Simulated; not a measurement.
# GaNHCl (triplet): one geometry, many settings at a displaced geometry (v2)

What do other methods and options give for GaNHCl (triplet) at this geometry, and how long do they take?

Method: the settings change from run to run; program: unnamed code, Gaussian basis.

24 further runs of the same task are left out: 6 for a known fault of the program, 4 that didn't finish, 14 set aside as unsound or not needed. Runs told in other sessions of the task aren't counted.

### Step 1. What is computed

The geometry is a PBE0/def2-TZVP stationary point (not a proven minimum) with its atoms shifted at random (size 0.100 Å). No spin-orbit coupling is included. The filled d shell of Ga may be among the frozen orbitals whatever the setting's name suggests.

4 atoms, charge 0, spin multiplicity 3.

Atoms are counted from 1 here; the program's logs count them from 0.

Bond lengths: Cl1–Ga3 2.179 Å, N2–Ga3 1.962 Å, N2–H4 1.070 Å. Angles: Ga3–N2–H4 103.7°, Cl1–Ga3–N2 112.2°.

### Step 2. MP2 on UHF/cc-pVDZ

in.yaml reads:

```yaml
crystal:
  periodic: [false, false, false]
  atoms:
    - {symbol: Cl, position_ang: [0.070453, 0.348156, 1.614522]}
    - {symbol: N, position_ang: [-0.094421, 1.055308, -1.748295]}
    - {symbol: Ga, position_ang: [-0.017800, -0.397108, -0.430960]}
    - {symbol: H, position_ang: [0.065308, 0.558559, -2.682673]}
basis:
  gaussian: {orbitals: cc-pVDZ}
magnetization: {spin_polarized: true, initial_magnetization: 2}
correlation: {method: mp2, electrons: outside_noble_gas}
```

Started as:

```console
dft run in.yaml --threads 1 --pin off --events-out ev --progress --plain --max-ram 2393MiB
```

Log:

```text
Functional definition: HF
  name "HF"
  cite "Fock, Z. Phys. 61, 126 (1930) doi:10.1007/BF01340294"
  parent pbe
  exchange = exact_x
  correlation = 0
700 factors; integrals over basis functions are off by at most 4.2e-4 eV
mean field evaluation 1: about -66332.9342 eV, gradient 1.5e1 eV
mean field evaluation 2: about -66332.9621 eV, gradient 1.5e1 eV
mean field evaluation 4: about -66334.6063 eV, gradient 2.2e0 eV
mean field evaluation 8: about -66334.7028 eV, gradient 1.6e-1 eV
mean field evaluation 16: about -66334.5564 eV, gradient 2.3e0 eV
mean field -66334.70375970 eV, -2437.7553998920 hartree, gradient 3.1e-6 eV, S^2 2.050050; 3 other end points of the search recorded, 0 dependent functions left out
20 core orbitals not correlated: weight in the atoms' cores, before any rotation towards them, 0.939 or more for the frozen orbitals, at most 0.061 for the correlated occupied ones
reference -66334.70375970 eV, -2437.7553998920 hartree; 9, 7 occupied and 35, 37 virtual orbitals, 700 factors
second order -8.39191089 eV of doubles, -0.00000000 eV of singles
Total energy: -66343.09567060 eV, -2438.0637969292 hartree
```

It took 1.6 s on 1 thread of Arm Neoverse V2, shared host.

From the report: ⟨S²⟩ of the determinant 2.050 (pure triplet: 2.00).

### Step 3. HF (ROHF)/cc-pVDZ

in.yaml: that of step 2 with these lines changed.

```diff
@@ -9,3 +9,4 @@
   gaussian: {orbitals: cc-pVDZ}
-magnetization: {spin_polarized: true, initial_magnetization: 2}
-correlation: {method: mp2, electrons: outside_noble_gas}
+magnetization: {spin_polarized: false, initial_magnetization: 2}
+hamiltonian: {xc: hf}
+output: {orbitals: {seedname: orbitals}}
```

Launched as before.

Log:

```text
Functional definition: HF
  name "HF"
  cite "Fock, Z. Phys. 61, 126 (1930) doi:10.1007/BF01340294"
  parent pbe
  exchange = exact_x
  correlation = 0
700 factors; integrals over basis functions are off by at most 4.2e-4 eV
mean field evaluation 1: about -66332.9495 eV, gradient 1.8e1 eV
mean field evaluation 2: about -66332.9750 eV, gradient 1.8e1 eV
mean field evaluation 4: about -66334.3331 eV, gradient 3.5e0 eV
mean field evaluation 8: about -66334.4115 eV, gradient 6.3e-1 eV
mean field evaluation 16: about -66280.3512 eV, gradient 1.6e2 eV
mean field evaluation 32: about -66333.0458 eV, gradient 1.9e0 eV
mean field evaluation 64: about -66326.3317 eV, gradient 1.4e1 eV
mean field evaluation 96: about -66325.7423 eV, gradient 5.3e0 eV
mean field -66334.42412421 eV, -2437.7451234770 hartree, gradient 1.5e-5 eV, S^2 2.000000; 1 other end points of the search recorded, 0 dependent functions left out
reference -66334.42412421 eV, -2437.7451234770 hartree; 29, 27 occupied and 35, 37 virtual orbitals, 700 factors
Total energy: -66334.42412421 eV, -2437.7451234770 hartree
```

Wall time 2.1 s (1 thread of Arm Neoverse V2, shared host).

### Step 4. MP2 on ROHF/6-31G*

in.yaml: that of step 3 with these lines changed.

```diff
@@ -8,5 +8,5 @@
 basis:
-  gaussian: {orbitals: cc-pVDZ}
+  gaussian: {orbitals: "6-31G*"}
 magnetization: {spin_polarized: false, initial_magnetization: 2}
-hamiltonian: {xc: hf}
-output: {orbitals: {seedname: orbitals}}
+correlation: {method: mp2, electrons: outside_noble_gas}
+output: {forces: true}
```

The command is unchanged.

Log (excerpt; [...] marks lines left out):

```text
Functional definition: HF
  name "HF"
  cite "Fock, Z. Phys. 61, 126 (1930) doi:10.1007/BF01340294"
  parent pbe
[...]
643 factors; integrals over basis functions are off by at most 7.3e-4 eV
[...]
mean field -66326.85033735 eV, -2437.4667919436 hartree, gradient 5.8e-6 eV, S^2 2.000000; 4 other end points of the search recorded, 0 dependent functions left out
[...]
20 core orbitals not correlated: weight in the atoms' cores, before any rotation towards them, 0.965 or more for the frozen orbitals, at most 0.038 for the correlated occupied ones
reference -66326.85033735 eV, -2437.4667919436 hartree; 9, 7 occupied and 42, 44 virtual orbitals, 643 factors
second order -8.31556097 eV of doubles, -0.11728076 eV of singles
[...]
Total energy: -66335.28317909 eV, -2437.7766931615 hartree
Atom 0 at     0.070453     0.348156     1.614522 Å, force    -0.003571    -0.074144     0.007226 eV/Å
Atom 1 at    -0.094421     1.055308    -1.748295 Å, force     0.218956    -0.820720    -1.150825 eV/Å
Atom 2 at    -0.017800    -0.397108    -0.430960 Å, force    -0.008259     0.160038     0.158971 eV/Å
Atom 3 at     0.065308     0.558559    -2.682673 Å, force    -0.207126     0.734826     0.984628 eV/Å
Dipole moment:     0.026783    -0.424447    -0.557364 e Å
```

It took 4.8 s on 1 thread of Arm Neoverse V2, shared host.

### Step 5. HF (UHF)/cc-pVDZ

in.yaml: that of step 4 with these lines changed.

```diff
@@ -8,5 +8,6 @@
 basis:
-  gaussian: {orbitals: "6-31G*"}
-magnetization: {spin_polarized: false, initial_magnetization: 2}
-correlation: {method: mp2, electrons: outside_noble_gas}
-output: {forces: true}
+  gaussian: {orbitals: cc-pVDZ}
+magnetization: {spin_polarized: true, initial_magnetization: 2}
+hamiltonian: {xc: hf}
+scf: {lower_state_search: light}
+output: {orbitals: {seedname: orbitals}}
```

Same command.

Log:

```text
Functional definition: HF
  name "HF"
  cite "Fock, Z. Phys. 61, 126 (1930) doi:10.1007/BF01340294"
  parent pbe
  exchange = exact_x
  correlation = 0
700 factors; integrals over basis functions are off by at most 4.2e-4 eV
mean field evaluation 1: about -66332.9342 eV, gradient 1.5e1 eV
mean field evaluation 2: about -66332.9621 eV, gradient 1.5e1 eV
mean field evaluation 4: about -66334.6063 eV, gradient 2.2e0 eV
mean field evaluation 8: about -66334.7028 eV, gradient 1.6e-1 eV
mean field evaluation 16: about -66330.8322 eV, gradient 1.7e1 eV
mean field evaluation 32: about -66333.0879 eV, gradient 4.0e-1 eV
mean field evaluation 64: about -66320.7931 eV, gradient 2.8e1 eV
mean field -66334.70375970 eV, -2437.7553998920 hartree, gradient 1.7e-5 eV, S^2 2.050050; 0 other end points of the search recorded, 0 dependent functions left out
reference -66334.70375970 eV, -2437.7553998920 hartree; 29, 27 occupied and 35, 37 virtual orbitals, 700 factors
Total energy: -66334.70375970 eV, -2437.7553998920 hartree
```

It took 2 s on 1 thread of Arm Neoverse V2, shared host.

From the report: ⟨S²⟩ of the determinant 2.050 (pure triplet: 2.00).

### Step 6. CISD/cc-pVDZ

in.yaml: that of step 5 with these lines changed.

```diff
@@ -9,5 +9,4 @@
   gaussian: {orbitals: cc-pVDZ}
-magnetization: {spin_polarized: true, initial_magnetization: 2}
-hamiltonian: {xc: hf}
-scf: {lower_state_search: light}
-output: {orbitals: {seedname: orbitals}}
+magnetization: {spin_polarized: false, initial_magnetization: 2}
+correlation: {active_space: {ras: {orbitals: [7, 2, 35], electrons: 16, max_holes: 2, max_particles: 2}, fixed_orbitals: true}}
+accuracy: high
```

The command is unchanged.

Log:

```text
Functional definition: HF
  name "HF"
  cite "Fock, Z. Phys. 61, 126 (1930) doi:10.1007/BF01340294"
  parent pbe
  exchange = exact_x
  correlation = 0
1382 factors; integrals over basis functions are off by at most 4.4e-9 eV
mean field evaluation 1: about -66332.9380 eV, gradient 1.8e1 eV
mean field evaluation 2: about -66332.9733 eV, gradient 1.8e1 eV
mean field evaluation 4: about -66334.3332 eV, gradient 3.5e0 eV
mean field evaluation 8: about -66334.4118 eV, gradient 6.3e-1 eV
mean field evaluation 16: about -66334.4244 eV, gradient 2.7e-8 eV
mean field evaluation 32: about -66334.0403 eV, gradient 7.1e0 eV
mean field evaluation 64: about -66334.3457 eV, gradient 1.0e0 eV
mean field -66334.42444378 eV, -2437.7451352210 hartree, gradient 8.4e-8 eV, S^2 2.000000; 7 other end points of the search recorded, 0 dependent functions left out
reference -66334.42444378 eV, -2437.7451352210 hartree; 29, 27 occupied and 35, 37 virtual orbitals, 1382 factors
state -66342.98652558 eV, -2438.0597859238 hartree
Total energy: -66342.98652558 eV, -2438.0597859238 hartree
```

Run time: 11 s. Hardware: 1 thread of Arm Neoverse V2, shared host.

From the report: 514,476 determinants.

### Step 7. CCSD(T) on ROHF/cc-pVDZ

in.yaml: that of step 6 with these lines changed.

```diff
@@ -10,3 +10,3 @@
 magnetization: {spin_polarized: false, initial_magnetization: 2}
-correlation: {active_space: {ras: {orbitals: [7, 2, 35], electrons: 16, max_holes: 2, max_particles: 2}, fixed_orbitals: true}}
-accuracy: high
+correlation: {method: ccsd_t, electrons: valence}
+output: {forces: true}
```

The command is unchanged.

Log (excerpt; [...] marks lines left out):

```text
Functional definition: HF
  name "HF"
  cite "Fock, Z. Phys. 61, 126 (1930) doi:10.1007/BF01340294"
  parent pbe
[...]
700 factors; integrals over basis functions are off by at most 4.2e-4 eV
[...]
mean field -66334.42412421 eV, -2437.7451234770 hartree, gradient 6.3e-6 eV, S^2 2.000000; 8 other end points of the search recorded, 0 dependent functions left out
determinant -66334.42412421 eV, -2437.7451234770 hartree, with singles and doubles -66344.50546784 eV, -2438.1156060222 hartree
determinant -66332.95170558 eV, -2437.6910130905 hartree, with singles and doubles -66342.91818288 eV, -2438.0572743758 hartree
15 core orbitals not correlated: weight in the atoms' cores, before any rotation towards them, 1.000 or more for the frozen orbitals, at most 0.000 for the correlated occupied ones
reference -66334.42412421 eV, -2437.7451234770 hartree; 14, 12 occupied and 35, 37 virtual orbitals, 700 factors
second order -9.04919472 eV of doubles, -0.12342400 eV of singles
cycle   1  -10.08304276 eV  change   -1.7e-3 eV  update   2.4e-3
[...]
cycle  13  -10.08530190 eV  change    1.5e-6 eV  update   7.0e-7
perturbative correction -0.29657070 eV, -0.0108987724 hartree
[...]
Total energy: -66344.80599681 eV, -2438.1266502580 hartree
Atom 0 at     0.070453     0.348156     1.614522 Å, force     0.008207     0.047053     0.283578 eV/Å
Atom 1 at    -0.094421     1.055308    -1.748295 Å, force     0.144715    -0.389551    -0.966066 eV/Å
Atom 2 at    -0.017800    -0.397108    -0.430960 Å, force    -0.007905    -0.183511     0.037092 eV/Å
Atom 3 at     0.065308     0.558559    -2.682673 Å, force    -0.145016     0.526009     0.645397 eV/Å
Dipole moment:     0.019073    -0.332341    -0.547013 e Å
```

Run time: 30 s. Hardware: 1 thread of Arm Neoverse V2, shared host; peak memory 0.3 GiB.

From the report: correlation -10.3819 eV; T1 0.025; largest double amplitude 0.04.

### Step 8. The runs in one table

Where basis and cores are those of an earlier UCCSDT(Q)/cc-pVDZ run (-66344.3352 eV), and the records show the same count of frozen orbitals and kind of state, the miss against it is given; a blank cell means that this couldn't be shown.

| level | correlated | functions | energy (eV) | from UCCSDT(Q) (meV) | time |
| --- | --- | --- | --- | --- | --- |
| MP2 on UHF/cc-pVDZ | outside noble gas | 64 | -66343.0957 | 1239.6 | 1.6 s |
| HF (ROHF)/cc-pVDZ |  | 64 | -66334.4241 | 9911.1 | 2.1 s |
| MP2 on ROHF/6-31G* | outside noble gas | 71 | -66335.2832 |  | 4.8 s |
| HF (UHF)/cc-pVDZ |  | 64 | -66334.7038 | 9631.5 | 2 s |
| CISD/cc-pVDZ | outside noble gas | 64 | -66342.9865 | 1348.7 | 11 s |
| CCSD(T) on ROHF/cc-pVDZ | valence | 64 | -66344.8060 |  | 30 s |

### Step 9. Outcome

| quantity | value |
| --- | --- |
| runs | 6 |
| quickest | MP2 on UHF/cc-pVDZ, 1.6 s |
| slowest | CCSD(T) on ROHF/cc-pVDZ, 30 s |

**Reading.** Total energies in different bases, with other cores or another treatment of relativity can't be set against each other. «valence» and «outside noble gas» are the program's key words; the logs give how many orbitals each freezes, and for Ga to Kr the 3d shell needn't follow the word's plain sense. CCSD(T) on ROHF/cc-pVDZ took 19 times as long as MP2 on UHF/cc-pVDZ; the jobs differ in more than the method. Among the correlated runs with a miss given, it spans +1240 to +1349 meV. Hartree-Fock, CASSCF and CASCI lack dynamic correlation by design.
